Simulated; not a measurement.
# HfZn: energies, forces and stress near the listed structure, part 2 of 2

How do energy, forces, pressure and gap of HfZn change under further strains and shifts, other functionals? Each case is one self-consistent run.

DFT PBEsol, scalar-relativistic, plane waves, PAW. The steps go on from the part before.

**5. A change within a subgroup**

What differs from the listed cell: strain xx, yy, zz, yz, xz, xy = -4.1, -4.1, -2.6, +0.1, +0.1, +0.9 %.

input.yaml

```yaml
crystal:
  lattice:
    - [3.139744757, 0.0281331506, 0.0041266321]
    - [0.0281331506, 3.139744757, 0.0041266321]
    - [0.0041266321, 0.0041266321, 3.1888713296]
  atoms:
    - { symbol: Hf, position: [0.5, 0.5, 0.5] }
    - { symbol: Zn, position: [0.0, 0.0, 0.0] }
basis:
  ecutwfc: 420
kpoints:
  mp_grid: { grid: [12, 12, 12] }
hamiltonian:
  xc: pbesol
scf:
  occupations: { method: gaussian, width: 0.1 }
output:
  forces: true
  stress: true
  eigenvalues: true
  populations: true
```

Launch:

```
$ dft run input.yaml --threads 1 --pin off --max-ram 1331MiB --backend cpu --events-out ev --progress --plain --runs-dir out
```

Output:

```text
Warning: RAYON_NUM_THREADS=1 ignored (pool sized by the plan → 1); use --threads N
Engine: dft, x86_64-unknown-linux-gnu
Pseudopotentials: kind: paw
Pseudopotential: Hf, paw, valence charge 26, recommended cutoff 420 eV (normal), Hf.paw
Pseudopotential: Zn, paw, valence charge 12, recommended cutoff 420 eV (normal), Zn.paw
Functional definition: PBEsol
  exchange = pbesol_x
  correlation = pbesol_c
Crystal: 2 atoms, lattice volume = 31.433 Å³
Basis set: ecut = 420 eV, 619 PW (Γ), exchange–correlation on 48×48×48 points (8 copies of the dense FFT grid, shifted against one another)
Bands: 23, of which v1, the nominal top of the filled ones, is band 19 counted from 1 (18 counted from 0)
Symmetry: 4 space group operations
Space group: C2/m (ITA 12), of the structure as read, at distance tolerance 3.2e-5 Å
k-points: 476 of 1728
Non-local potential: Hf, projectors of the file, l = 0: 3, l = 1: 2, l = 2: 2, l = 3: 3
Non-local potential: Zn, projectors of the file, l = 0: 2, l = 1: 2, l = 2: 3, l = 3: 1
PAW form: soft (Blöchl's): semilocal exchange-correlation on the pseudo side does not see the compensation charge
PAW frozen core: Hf, regenerated for the run's functional, and the local potential with it (the file was generated under x = pbe(κ = 0.804, μ = 0.2195149727645171), c = pbe(β = 0.06672455060314922))
PAW frozen core: Zn, regenerated for the run's functional, and the local potential with it (the file was generated under x = pbe(κ = 0.804, μ = 0.2195149727645171), c = pbe(β = 0.06672455060314922))
PAW one-centre angular grid: Hf, 590 points (default); XC on 64 Gauss nodes
PAW one-centre angular grid: Zn, 590 points (default); XC on 64 Gauss nodes
Initial density: superposition of atomic densities (neutral atoms: chi_scale 0, normalization atom), corrected by the library's trained network
Initial wavefunctions: pseudopotential atomic-orbital guess
Functional: x = pbesol(κ = 0.804, μ = 0.12345679012345678), c = pbesol(β = 0.046)
SCF iter   1: F=—  HF=-18879.231544 eV  |F-HF|=—  |Δ(HF+E_count)|=         —  Δρ=2.08e-3  dr2=1.29e-3  ethr=1.77e-3  ⟨swp⟩=5.7  Hψ=44326  notcnv=0
preconditioner: auto → none  [insulator: Δε(μ)=0.102 eV  Ē_g=15.460 eV  σ=0.100 eV  W_gap=0.53  n_scr=16 (ndim 8)  ℏωp=39.7 eV  f_vac=0.000  D(μ)=0.20/eV (n_scr^D=0)  ε∞_Penn≈7.6]
SCF iter   2: F=—  HF=-18879.231809 eV  |F-HF|=—  |Δ(HF+E_count)|=   2.65e-4  Δρ=2.17e-3  dr2=9.42e-4  ethr=3.39e-6  ⟨swp⟩=2.6  Hψ=22741  notcnv=0
SCF iter   3: F=—  HF=-18879.231517 eV  |F-HF|=—  |Δ(HF+E_count)|=   2.93e-4  Δρ=5.51e-4  dr2=3.51e-5  ethr=2.48e-6  ⟨swp⟩=2.0  Hψ=14763  notcnv=0
SCF iter   4: F=—  HF=-18879.231580 eV  |F-HF|=—  |Δ(HF+E_count)|=   6.32e-5  Δρ=1.70e-4  dr2=2.94e-6  ethr=9.23e-8  ⟨swp⟩=2.1  Hψ=20112  notcnv=0
SCF iter   5: F=—  HF=-18879.231589 eV  |F-HF|=—  |Δ(HF+E_count)|=   9.10e-6  Δρ=1.17e-5  dr2=3.46e-8  ethr=7.74e-9  ⟨swp⟩=2.1  Hψ=20022  notcnv=0
SCF iter   6: F=-18879.231589 eV  HF=-18879.231589 eV  |F-HF|=1.13e-8  |Δ(HF+E_count)|=   1.28e-8  Δρ=8.29e-6  dr2=1.23e-8  ethr=9.10e-11  ⟨swp⟩=6.1  Hψ=51682  notcnv=0
SCF 1 converged in 6 iterations: F = -18879.231589 eV  dr2 = 1.23e-8
SCF converged after 6 iterations
Free energy (F): -18879.231589 eV
Harris-Foulkes:  -18879.231589 eV  (|F-HF|=1.13e-8)
Internal energy: -18879.230519 eV  (E = F + TS)
E sigma→0 (E₀):  -18879.231054 eV
Entropy (-TS):   -0.001070 eV (-0.535 meV/atom)
Fermi energy:    19.609011 eV
--- Per-component energies (eV) ---
  E_band       = 183.791440
  E_kinetic    = 562.051922
  E_local      = -6210.593229  (includes V_loc(G=0)·N_el)
  E_nonlocal   = -630.833377
  E_hartree    = 2876.048101
  E_xc         = -437.942084
  E_vxc        = -324.361088  (∫ρ·V_xc dr)
  E_paw        = -8590.919948  (= ΣΔE_a)
  E_vpaw       = 1035.422578  (= ΣTr[D̂ρ^β])
  E_aug_tail   = -0.000356  (compensation charges beyond the density's cutoff)
  E_ewald      = -6449.089993
  E_core_change = 2.048447  (= ΣΔE_core)
  E_smearing   = -0.001070  (= −TS)
  E_closure    = -0.000000  (closes the sum)
  Σ components = -18879.231589   (vs F -18879.231589, Δ=0.00e0)
--- Forces (eV/Å), atoms counted from 1 ---
  atom   1  Hf     0.00000000     0.00000000     0.00000000
  atom   2  Zn     0.00000000     0.00000000     0.00000000
  max |Σ_I F_I| component: 0.00e0 eV/Å
--- Stress (GPa, compression-positive) ---
       15.047143      -2.014621      -0.269481
       -2.014621      15.047143      -0.269481
       -0.269481      -0.269481      13.892191
  P = ⅓ Tr σ = 14.6622 GPa (146.622 kbar)
--- Band table (eV; the first three rows and the last of 476) ---
  k-point 0: bands = ["-42.0526", "-10.6105", "-10.5795", "-10.5564", "7.9874", "7.9882", "7.9910", "7.9964", "8.0145", "8.0186", "8.0225", "10.0357", "11.7378", "11.7433", "12.2322", "12.2691", "12.2771", "18.6471", "18.6600", "24.3460", "24.3888", "24.4914", "25.3744"]
  k-point 1: bands = ["-42.0513", "-10.6423", "-10.5770", "-10.5540", "7.9856", "7.9892", "7.9919", "7.9952", "8.0112", "8.0193", "8.0230", "10.1783", "11.7594", "11.7690", "12.2310", "12.2682", "12.2801", "18.6536", "18.6588", "23.6386", "23.7104", "24.4939", "24.9570"]
  k-point 2: bands = ["-42.0476", "-10.7282", "-10.5702", "-10.5471", "7.9805", "7.9918", "7.9918", "7.9938", "8.0024", "8.0219", "8.0249", "10.5931", "11.8035", "11.8553", "12.2279", "12.2613", "12.2927", "18.5175", "18.6919", "22.6291", "22.7377", "24.2569", "24.5012"]
  k-point 475: bands = ["-41.9853", "-10.9580", "-10.9540", "-10.9268", "7.9494", "7.9996", "7.9999", "8.0018", "8.0186", "8.0229", "8.0234", "12.0500", "12.0583", "12.0603", "12.5605", "12.5797", "16.2163", "16.2337", "16.3161", "20.5376", "25.8836", "25.9712", "26.1928"]
--- Löwdin populations: 2 sites ---
  site symbol       q [e]
     0     Hf     26.6767
     1     Zn     10.8635
  spilling = 0.012101 (of n_electrons = 38.000000)
```

Run time: 12 s. Hardware: 1 thread of an x86-64 CPU, shared host; peak memory 0.64 GiB.

Site by site:

| atom | Löwdin electrons |
| --- | --- |
| Hf1 | 26.68 |
| Zn2 | 10.86 |

The Löwdin counts miss 0.46 of the 38 electrons, which the atomic orbitals do not span, so they are no charges.

**6. Results**

The summary covers parts 1 to 2.

```
step                              case  energy (meV/atom)  pressure (GPa)  largest force (eV/Å)  gap on the mesh (eV)
   2    a distortion of lower symmetry               +0.0            -7.1                  0.43                  0.00
   3  functional and cell changed: LDA                n/a            -5.4                  0.00                  0.00
   5        a change within a subgroup              -0.5*            14.7                  0.00                  0.00
```

Energies are counted from step 2, with the smearing taken to zero; a star marks another k mesh, which can shift energies by itself, so starred rows don't rank against the others. Other atoms or functionals have another zero of energy (n/a). A gap of 0.00 means none on the mesh at this level.

What this shows: Among the distorted cells of the listed formula and level the largest force, 0.43 eV/Å, comes in step 2, shared by 2 atoms. The distorted cells of the listed formula and level show no gap on the mesh. The runs treat Hf without spin-orbit coupling.
